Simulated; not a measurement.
# HgF2: a trial structure relaxed

Where does HgF2 go from the start given, structure listed in a database for this formula (P4_2/mnm, No. 136)?

Computed with an electronic-structure code (DFT PBE, scalar-relativistic, plane waves, PAW, unless a step's input says otherwise).

## 1. The structure to begin with

The structure is tetragonal, space group P4_2/mnm (No. 136). Conventional cell: a = 5.168 Å, b = 5.168 Å, c = 3.759 Å, α = 90.00°, β = 90.00°, γ = 90.00°. Hg (site symmetry mmm) has 6 F at 2.24 to 2.35 Å as nearest neighbours. F (site symmetry m2m) has 3 Hg at 2.24 to 2.35 Å as nearest neighbours.

Structure file:

```
CELL_PARAMETERS angstrom
5.16787 0.00000 0.00000
0.00000 5.16787 0.00000
0.00000 0.00000 3.75936
ATOMIC_POSITIONS crystal
Hg 0.00000 0.00000 0.00000
Hg 0.50000 0.50000 0.50000
F 0.30601 0.30601 0.00000
F 0.69399 0.69399 0.00000
F 0.80601 0.19399 0.50000
F 0.19399 0.80601 0.50000
```

## 2. Probe: one point at the start

The input, input.yaml:

```yaml
crystal:
  lattice:
    - [5.16786896, 0.0, 0.0]
    - [0.0, 5.16786896, 0.0]
    - [0.0, 0.0, 3.75936033]
  atoms:
    - { symbol: Hg, position: [0.0, 0.0, 0.0] }
    - { symbol: Hg, position: [0.5, 0.5, 0.5] }
    - { symbol: F, position: [0.30600828, 0.30600828, 0.0] }
    - { symbol: F, position: [0.69399172, 0.69399172, 0.0] }
    - { symbol: F, position: [0.80600828, 0.19399172, 0.5] }
    - { symbol: F, position: [0.19399172, 0.80600828, 0.5] }
basis:
  ecutwfc: 420
kpoints:
  mp_grid: { grid: [4, 4, 6] }
hamiltonian:
  xc: pbe
scf:
  occupations: { method: gaussian, width: 0.1 }
  lower_state_search: "off"
output:
  forces: true
  stress: true
  eigenvalues: true
```

Run with:

```console
$ dft run input.yaml --threads 1 --pin off --max-ram 2560MiB --backend cpu --events-out ev --progress --plain --runs-dir out
```

Log (excerpt; [...] marks lines left out):

```text
[...]
SCF converged after 6 iterations
Free energy (F): -30857.565814 eV
[...]
E sigma→0 (E₀):  -30857.565759 eV
Entropy (-TS):   -0.000111 eV (-0.019 meV/atom)
Fermi energy:    5.519706 eV
[...]
--- Forces (eV/Å), atoms counted from 1 ---
  atom   1  Hg     0.00000000    -0.00000000     0.00000000
  atom   2  Hg     0.00000000     0.00000000     0.00000000
  atom   3  F     -0.03475629    -0.03475629     0.00000000
  atom   4  F      0.03475629     0.03475629     0.00000000
  atom   5  F     -0.03475629     0.03475629     0.00000000
  atom   6  F      0.03475629    -0.03475629     0.00000000
[...]
--- Stress (GPa, compression-positive) ---
        2.842953       0.000000       0.000000
        0.000000       2.842953       0.000000
        0.000000       0.000000       3.583497
  P = ⅓ Tr σ = 3.0898 GPa (30.898 kbar)
--- Band table (eV; the first three rows and the last of 24) ---
[...]
```

It took 5.7 s on 1 thread of Intel Xeon Platinum 8488C (Sapphire Rapids), shared host; peak memory 0.41 GiB.

The probe gives pressure 3.1 GPa, largest force 0.05 eV/Å, gap on this mesh 0.31 eV. By this gap the next run takes a mesh of 8×8×10 and a smearing of 0.02 eV.

## 3. Full relaxation

input.yaml, as its differences from that of step 2:

```diff
@@ -15,3 +15,3 @@
 kpoints:
-  mp_grid: { grid: [4, 4, 6] }
+  mp_grid: { grid: [8, 8, 10] }
 hamiltonian:
@@ -19,4 +19,3 @@
 scf:
-  occupations: { method: gaussian, width: 0.1 }
-  lower_state_search: "off"
+  occupations: { method: gaussian, width: 0.02 }
 output:
@@ -25 +24,6 @@
   eigenvalues: true
+relax:
+  adjacent_minimum: "off"
+  f_tol: 0.01
+  max_steps: 80
+  cell: { stress_tol: 0.05 }
```

Run with:

```console
$ dft run input.yaml --threads 1 --pin off --max-ram 2560MiB --backend cpu --events-out ev --progress --plain --runs-dir out
```

Log:

```text
Warning: RAYON_NUM_THREADS=1 ignored (pool sized by the plan → 1); use --threads N
Engine: dft, x86_64-unknown-linux-gnu
Pseudopotentials: kind: paw
Pseudopotential: Hg, paw, valence charge 20, recommended cutoff 420 eV (normal), Hg.paw
Pseudopotential: F, paw, valence charge 7, recommended cutoff 420 eV (normal), F.paw
Functional definition: PBE
  parameter kappa = 0.804
  parameter beta = 0.06672455060314922
  exchange = pbe_x(kappa = kappa, mu = beta*pi^2/3)
  correlation = pbe_c(beta = beta)
Crystal: 6 atoms, lattice volume = 100.401 Å³
Basis set: ecut = 420 eV, 1965 PW (Γ), exchange–correlation on 72×72×54 points (8 copies of the dense FFT grid, shifted against one another)
Bands: 41, of which v1, the nominal top of the filled ones, is band 34 counted from 1 (33 counted from 0)
Symmetry: 16 space group operations
Space group: P42/mnm (ITA 136), of the structure as read, at distance tolerance 4.6e-5 Å
k-points: 90 of 640
Non-local potential: Hg, projectors of the file, l = 0: 3, l = 1: 2, l = 2: 2, l = 3: 1
Non-local potential: F, projectors of the file, l = 0: 2, l = 1: 2, l = 2: 1
PAW form: soft (Blöchl's): semilocal exchange-correlation on the pseudo side does not see the compensation charge
PAW one-centre angular grid: Hg, 590 points (default); XC on 64 Gauss nodes
PAW one-centre angular grid: F, 110 points (default); XC on 64 Gauss nodes
Initial density: superposition of atomic densities (neutral atoms: chi_scale 0, normalization atom), corrected by the library's trained network
Initial wavefunctions: pseudopotential atomic-orbital guess
Functional: x = pbe(κ = 0.804, μ = 0.2195149727645171), c = pbe(β = 0.06672455060314922)
SCF iter   1: F=—  HF=-30857.562082 eV  |F-HF|=—  |Δ(HF+E_count)|=         —  Δρ=1.80e-3  dr2=1.29e-3  ethr=1.77e-3  ⟨swp⟩=6.2  Hψ=13830  notcnv=0  defer=9
preconditioner: auto → Resta (q_TF=auto, 2.557 Å⁻¹)  ε∞=4.6  [insulator: Δε(μ)=0.313 eV  Ē_g=14.107 eV  σ=0.020 eV  W_gap=1.00  n_scr=30 (ndim 8)  ℏωp=26.7 eV  f_vac=0.228  D(μ)=0.00/eV (n_scr^D=0)  ε∞_Penn≈4.6]
SCF iter   2: F=—  HF=-30857.565397 eV  |F-HF|=—  |Δ(HF+E_count)|=   3.31e-3  Δρ=9.26e-4  dr2=3.07e-4  ethr=1.90e-6  ⟨swp⟩=2.7  Hψ=7843  notcnv=0  defer=183
SCF iter   3: F=—  HF=-30857.565533 eV  |F-HF|=—  |Δ(HF+E_count)|=   1.36e-4  Δρ=4.14e-4  dr2=5.28e-5  ethr=4.51e-7  ⟨swp⟩=2.1  Hψ=4947  notcnv=0  defer=183
SCF iter   4: F=—  HF=-30857.565630 eV  |F-HF|=—  |Δ(HF+E_count)|=   9.74e-5  Δρ=1.20e-4  dr2=8.92e-6  ethr=7.77e-8  ⟨swp⟩=2.5  Hψ=5810  notcnv=0  defer=183
SCF iter   5: F=—  HF=-30857.565641 eV  |F-HF|=—  |Δ(HF+E_count)|=   1.06e-5  Δρ=2.41e-5  dr2=7.57e-7  ethr=1.31e-8  ⟨swp⟩=2.0  Hψ=5140  notcnv=0  defer=183
SCF iter   6: F=-30857.565642 eV  HF=-30857.565642 eV  |F-HF|=7.88e-9  |Δ(HF+E_count)|=   9.52e-7  Δρ=7.33e-6  dr2=5.38e-8  ethr=1.47e-10  ⟨swp⟩=6.7  Hψ=15345  notcnv=0
SCF 1 converged in 6 iterations: F = -30857.565642 eV  dr2 = 5.38e-8
relax step   1: F+E_penalty+E_count = -30857.56564193 eV  Δ(F+E_penalty+E_count) = +0.000e0 eV  max|allowed force component| = 3.365e-2 eV/Å  Δτ_max = 0.0000 Å  P = +3.091 GPa  Ω = 100.401 Å³  (6 SCF iters, dr2 threshold 1.00e-7 eV, accepted)
[... from here on, the SCF cycles and remarks between the steps are left out ...]
relax step   2: F+E_penalty+E_count = -30857.58608606 eV  Δ(F+E_penalty+E_count) = -2.044e-2 eV  max|allowed force component| = 3.325e-2 eV/Å  Δτ_max = 0.0121 Å  P = -0.594 GPa  Ω = 104.903 Å³  energy of the carried Pulay correction = -1.435e-2 eV  (6 SCF iters, dr2 threshold 6.00e-7 eV, accepted)
relax step   3: F+E_penalty+E_count = -30857.58991807 eV  Δ(F+E_penalty+E_count) = -3.832e-3 eV  max|allowed force component| = 3.024e-2 eV/Å  Δτ_max = 0.0020 Å  P = -0.078 GPa  Ω = 104.237 Å³  energy of the carried Pulay correction = -1.226e-2 eV  (5 SCF iters, dr2 threshold 6.00e-7 eV, accepted)
relax step   4: F+E_penalty+E_count = -30857.59293498 eV  Δ(F+E_penalty+E_count) = -3.017e-3 eV  max|allowed force component| = 2.905e-2 eV/Å  Δτ_max = 0.0136 Å  P = +0.015 GPa  Ω = 104.163 Å³  energy of the carried Pulay correction = -1.203e-2 eV  (5 SCF iters, dr2 threshold 9.54e-8 eV, accepted)
relax step   5: F+E_penalty+E_count = -30857.59448319 eV  Δ(F+E_penalty+E_count) = -1.548e-3 eV  max|allowed force component| = 3.391e-2 eV/Å  Δτ_max = 0.0005 Å  P = +0.101 GPa  Ω = 104.011 Å³  energy of the carried Pulay correction = -1.155e-2 eV  (4 SCF iters, dr2 threshold 3.99e-7 eV, accepted)
relax step   6: F+E_penalty+E_count = -30857.60881243 eV  Δ(F+E_penalty+E_count) = -1.433e-2 eV  max|allowed force component| = 6.523e-2 eV/Å  Δτ_max = 0.0198 Å  P = +0.985 GPa  Ω = 102.706 Å³  energy of the carried Pulay correction = -7.424e-3 eV  (6 SCF iters, dr2 threshold 5.28e-7 eV, accepted)
relax step   7: F+E_penalty+E_count = -30857.62853282 eV  Δ(F+E_penalty+E_count) = -1.972e-2 eV  max|allowed force component| = 3.339e-2 eV/Å  Δτ_max = 0.0558 Å  P = +0.600 GPa  Ω = 104.519 Å³  energy of the carried Pulay correction = -1.315e-2 eV  (6 SCF iters, dr2 threshold 6.00e-7 eV, accepted)
relax step   8: F+E_penalty+E_count = -30857.63135386 eV  Δ(F+E_penalty+E_count) = -2.821e-3 eV  max|allowed force component| = 4.164e-3 eV/Å  Δτ_max = 0.0483 Å  P = +0.144 GPa  Ω = 106.751 Å³  energy of the carried Pulay correction = -2.005e-2 eV  (6 SCF iters, dr2 threshold 6.00e-7 eV, accepted)
relax step   9: F+E_penalty+E_count = -30857.62859987 eV  Δ(F+E_penalty+E_count) = +2.754e-3 eV  max|allowed force component| = 4.481e-2 eV/Å  Δτ_max = 0.0140 Å  P = +0.531 GPa  Ω = 106.973 Å³  energy of the carried Pulay correction = -2.073e-2 eV  (6 SCF iters, dr2 threshold 1.41e-7 eV, rejected (line search))
relax step  10: F+E_penalty+E_count = -30857.63005150 eV  Δ(F+E_penalty+E_count) = +1.302e-3 eV  max|allowed force component| = 8.034e-3 eV/Å  Δτ_max = 0.0037 Å  P = -0.110 GPa  Ω = 107.278 Å³  energy of the carried Pulay correction = -2.166e-2 eV  (8 SCF iters, accepted)
relax step  11: F+E_penalty+E_count = -30857.63022063 eV  Δ(F+E_penalty+E_count) = -1.691e-4 eV  max|allowed force component| = 1.115e-4 eV/Å  Δτ_max = 0.0033 Å  P = +0.000 GPa  Ω = 107.252 Å³  energy of the carried Pulay correction = -2.158e-2 eV  (5 SCF iters, dr2 threshold 3.40e-8 eV, accepted)
relax step  12: F+E_penalty+E_count = -30857.67536575 eV  Δ(F+E_penalty+E_count) = -4.515e-2 eV  max|allowed force component| = 2.269e-3 eV/Å  Δτ_max = 0.0000 Å  P = +0.712 GPa  Ω = 107.252 Å³  stress off target by 1.36e0 GPa  SCF on the basis re-selected at this cell (its energy is not comparable with the rows above)  (7 SCF iters)
relax step  13: F+E_penalty+E_count = -30857.68333294 eV  Δ(F+E_penalty+E_count) = -7.967e-3 eV  max|allowed force component| = 5.292e-3 eV/Å  Δτ_max = 0.0071 Å  P = +0.270 GPa  Ω = 108.865 Å³  energy of the carried Pulay correction = -5.409e-3 eV  (6 SCF iters, dr2 threshold 6.00e-7 eV, accepted)
relax step  14: F+E_penalty+E_count = -30857.68134197 eV  Δ(F+E_penalty+E_count) = +1.991e-3 eV  max|allowed force component| = 1.239e-2 eV/Å  Δτ_max = 0.0093 Å  P = +0.109 GPa  Ω = 110.142 Å³  energy of the carried Pulay correction = -1.019e-2 eV  (6 SCF iters, dr2 threshold 6.00e-7 eV, accepted)
relax step  15: F+E_penalty+E_count = -30857.68108642 eV  Δ(F+E_penalty+E_count) = +2.555e-4 eV  max|allowed force component| = 7.004e-3 eV/Å  Δτ_max = 0.0025 Å  P = -0.082 GPa  Ω = 110.235 Å³  energy of the carried Pulay correction = -1.054e-2 eV  (5 SCF iters, dr2 threshold 5.73e-8 eV, accepted)
relax step  16: F+E_penalty+E_count = -30857.68139469 eV  Δ(F+E_penalty+E_count) = -3.083e-4 eV  max|allowed force component| = 1.119e-3 eV/Å  Δτ_max = 0.0013 Å  P = +0.009 GPa  Ω = 110.165 Å³  energy of the carried Pulay correction = -1.027e-2 eV  (5 SCF iters, dr2 threshold 2.39e-8 eV, accepted)
relax step  17: F+E_penalty+E_count = -30857.69639672 eV  Δ(F+E_penalty+E_count) = -1.500e-2 eV  max|allowed force component| = 2.133e-4 eV/Å  Δτ_max = 0.0000 Å  P = +0.112 GPa  Ω = 110.165 Å³  stress off target by 4.24e-1 GPa  SCF on the basis re-selected at this cell (its energy is not comparable with the rows above)  (7 SCF iters)
relax step  18: F+E_penalty+E_count = -30857.69824521 eV  Δ(F+E_penalty+E_count) = -1.848e-3 eV  max|allowed force component| = 9.463e-4 eV/Å  Δτ_max = 0.0074 Å  P = +0.047 GPa  Ω = 110.405 Å³  energy of the carried Pulay correction = -9.014e-4 eV  (5 SCF iters, dr2 threshold 4.50e-7 eV, accepted)
relax step  19: F+E_penalty+E_count = -30857.69794663 eV  Δ(F+E_penalty+E_count) = +2.986e-4 eV  max|allowed force component| = 1.140e-4 eV/Å  Δτ_max = 0.0011 Å  P = +0.007 GPa  Ω = 110.520 Å³  energy of the carried Pulay correction = -1.291e-3 eV  (5 SCF iters, dr2 threshold 2.29e-8 eV, accepted)
relax step  20: F+E_penalty+E_count = -30857.70035098 eV  Δ(F+E_penalty+E_count) = -2.404e-3 eV  max|allowed force component| = 5.109e-4 eV/Å  Δτ_max = 0.0000 Å  P = +0.031 GPa  Ω = 110.520 Å³  stress off target by 1.69e-1 GPa  SCF on the basis re-selected at this cell (its energy is not comparable with the rows above)  (7 SCF iters)
relax step  21: F+E_penalty+E_count = -30857.70034748 eV  Δ(F+E_penalty+E_count) = +3.497e-6 eV  max|allowed force component| = 1.294e-4 eV/Å  Δτ_max = 0.0038 Å  P = -0.004 GPa  Ω = 110.666 Å³  energy of the carried Pulay correction = -5.452e-4 eV  (5 SCF iters, dr2 threshold 7.10e-8 eV, accepted)
relax step  22: F+E_penalty+E_count = -30857.70108967 eV  Δ(F+E_penalty+E_count) = -7.422e-4 eV  max|allowed force component| = 3.322e-4 eV/Å  Δτ_max = 0.0000 Å  P = +0.002 GPa  Ω = 110.666 Å³  stress off target by 6.31e-2 GPa  SCF on the basis re-selected at this cell (its energy is not comparable with the rows above)  (6 SCF iters)
relax step  23: F+E_penalty+E_count = -30857.70106399 eV  Δ(F+E_penalty+E_count) = +2.569e-5 eV  max|allowed force component| = 2.696e-4 eV/Å  Δτ_max = 0.0020 Å  P = -0.001 GPa  Ω = 110.693 Å³  energy of the carried Pulay correction = -1.296e-4 eV  (5 SCF iters, dr2 threshold 9.96e-9 eV, accepted)
relax step  24: F+E_penalty+E_count = -30857.70129153 eV  Δ(F+E_penalty+E_count) = -2.275e-4 eV  max|allowed force component| = 1.991e-4 eV/Å  Δτ_max = 0.0000 Å  P = +0.000 GPa  Ω = 110.693 Å³  stress off target by 2.60e-2 GPa  SCF on the basis re-selected at this cell (its energy is not comparable with the rows above)  (6 SCF iters)
basis re-selected at this cell: Δ(F+E_penalty+E_count) = -2.275e-4 eV, ΔP = +0.002 GPa vs the last step (what re-selecting the basis moved, of the pressure what is left beyond the Pulay correction that the steps carried, after the strain that the cell walked since its last selection, with what the two solves' SCF thresholds leave and, on support functions, any second-order correction that the steps lacked; it is no measure of the basis error at this ecutwfc). This SCF's stress stands 2.60e-2 GPa from its target on what of the cell is left free (relax.cell.stress_tol is 5.00e-2 GPa) and its largest allowed force component is 1.99e-4 eV/Å (relax.f_tol is 1.00e-2 eV/Å): within both
SCF converged after 6 iterations
Free energy (F): -30857.701292 eV
Harris-Foulkes:  -30857.701292 eV  (|F-HF|=2.18e-11)
Internal energy: -30857.701292 eV  (E = F + TS)
E sigma→0 (E₀):  -30857.701292 eV
Fermi energy:    4.610048 eV
--- Per-component energies (eV) ---
  E_band       = -1220.650032
  E_kinetic    = 2022.337707
  E_local      = -9024.765024  (includes V_loc(G=0)·N_el)
  E_nonlocal   = 445.271936
  E_hartree    = 3702.379345
  E_xc         = -753.654267
  E_vxc        = -924.955493  (∫ρ·V_xc dr)
  E_paw        = -20689.945895  (= ΣΔE_a)
  E_vpaw       = -1143.308266  (= ΣTr[D̂ρ^β])
  E_aug_tail   = 0.010377  (compensation charges beyond the density's cutoff)
  E_ewald      = -6559.335471
  E_smearing   = -0.000000  (= −TS)
  E_closure    = 0.000000  (closes the sum)
  Σ components = -30857.701292   (vs F -30857.701292, Δ=0.00e0)
--- Forces (eV/Å), atoms counted from 1 ---
  atom   1  Hg    -0.00000000     0.00000000     0.00000000
  atom   2  Hg     0.00000000     0.00000000     0.00000000
  atom   3  F      0.00019913     0.00019913     0.00000000
  atom   4  F     -0.00019913    -0.00019913     0.00000000
  atom   5  F      0.00019913    -0.00019913     0.00000000
  atom   6  F     -0.00019913     0.00019913     0.00000000
  max |Σ_I F_I| component: 3.90e-18 eV/Å
--- Stress (GPa, compression-positive) ---
       -0.012414       0.000000       0.000000
        0.000000      -0.012414       0.000000
        0.000000       0.000000       0.026037
  P = ⅓ Tr σ = 0.0004 GPa (0.004 kbar)
--- Band table (eV; the first three rows and the last of 90) ---
  k-point 0: bands = ["-108.2895", "-108.2895", "-56.9216", "-56.9216", "-56.7480", "-56.7480", "-56.7066", "-56.7063", "-17.3389", "-17.1315", "-16.9956", "-16.9956", "-2.3627", "-2.1609", "-1.1065", "-0.9799", "-0.9799", "-0.4644", "-0.0561", "-0.0551", "-0.0551", "-0.0229", "0.9179", "0.9179", "0.9842", "1.2570", "1.9746", "2.0875", "2.0875", "2.5432", "2.5939", "2.9311", "2.9311", "3.1226", "5.5712", "9.3089", "11.3732", "11.3732", "14.4945", "14.9388", "15.6621"]
[... 3 lines left out ...]
--- Relaxed structure (19 steps of the walk, 18 accepted, 5 SCFs on fresh bases) ---
  F+E_penalty+E_count = -30857.70129153 eV   max|allowed force component| = 1.991e-4 eV/Å   (the final SCF, on the basis selected at the relaxed cell)
  cell:  # Å, volume = 110.6926 Å³
    - [5.093454574759357, 1.6462335966456177e-33, 0.0]
    - [-6.69200649042934e-35, 5.093454574759357, 0.0]
    - [0.0, 0.0, 4.266714375676445]
  atoms:
    - { symbol: Hg, position: [-1.0839499352376055e-19, 1.258780569953353e-19, 0.0] }
    - { symbol: Hg, position: [0.5, 0.5, 0.5] }
    - { symbol: F, position: [0.2841039676456367, 0.2841039676456367, 0.0] }
    - { symbol: F, position: [0.7158960323543633, 0.7158960323543633, 0.0] }
    - { symbol: F, position: [0.7841039676456371, 0.2158960323543633, 0.5] }
    - { symbol: F, position: [0.2158960323543633, 0.7841039676456371, 0.5] }
```

Wall time 7.3 min (1 thread of Intel Xeon Platinum 8488C (Sapphire Rapids), shared host); peak memory 0.6 GiB.

Step by step:

```
step  E - E(step 1) (eV/cell)  largest force component (eV/Å)  pressure (GPa)  volume (Å³)
   1                   0.0000                          0.0337            3.09       100.40
   2                  -0.0204                          0.0333           -0.59       104.90
   3                  -0.0243                          0.0302           -0.08       104.24
   4                  -0.0273                          0.0290            0.01       104.16
   5                  -0.0288                          0.0339            0.10       104.01
   6                  -0.0432                          0.0652            0.98       102.71
   7                  -0.0629                          0.0334            0.60       104.52
   8                  -0.0657                          0.0042            0.14       106.75
   9                  -0.0630                          0.0448            0.53       106.97
  10                  -0.0644                          0.0080           -0.11       107.28
  11                  -0.0646                          0.0001            0.00       107.25
  12                  -0.1097                          0.0023            0.71       107.25
  13                  -0.1177                          0.0053            0.27       108.86
  14                  -0.1157                          0.0124            0.11       110.14
  15                  -0.1154                          0.0070           -0.08       110.23
  16                  -0.1158                          0.0011            0.01       110.16
  17                  -0.1308                          0.0002            0.11       110.16
  18                  -0.1326                          0.0009            0.05       110.40
  19                  -0.1323                          0.0001            0.01       110.52
  20                  -0.1347                          0.0005            0.03       110.52
  21                  -0.1347                          0.0001            0.00       110.67
  22                  -0.1354                          0.0003            0.00       110.67
  23                  -0.1354                          0.0003            0.00       110.69
  24                  -0.1357                          0.0002            0.00       110.69
```

Step 1 is the start. Steps 12, 17, 20, 22, 24 each repeat the geometry before them on a plane-wave basis chosen anew, so the energy can jump there without any move. Step 9 was tried and not accepted. The walk judges its steps with a correction for the finite basis (Pulay term) that this column leaves out, so accepted steps can climb here and lower ones be refused.

|  | before | after | change |
| --- | --- | --- | --- |
| a (Å) | 5.168 | 5.093 | -1.4 % |
| b (Å) | 5.168 | 5.093 | -1.4 % |
| c (Å) | 3.759 | 4.267 | +13.5 % |
| volume (Å³/atom) | 16.73 | 18.45 | +10.3 % |
| shortest distance (Å) | 2.236 | 2.046 | -8.5 % |
| space group (0.01 Å) | P4_2/mnm | P4_2/mnm | same |


Forces and stress were held to the start's 16 operations: a distortion of lower symmetry was not tested.

[end of part 1 of 2]
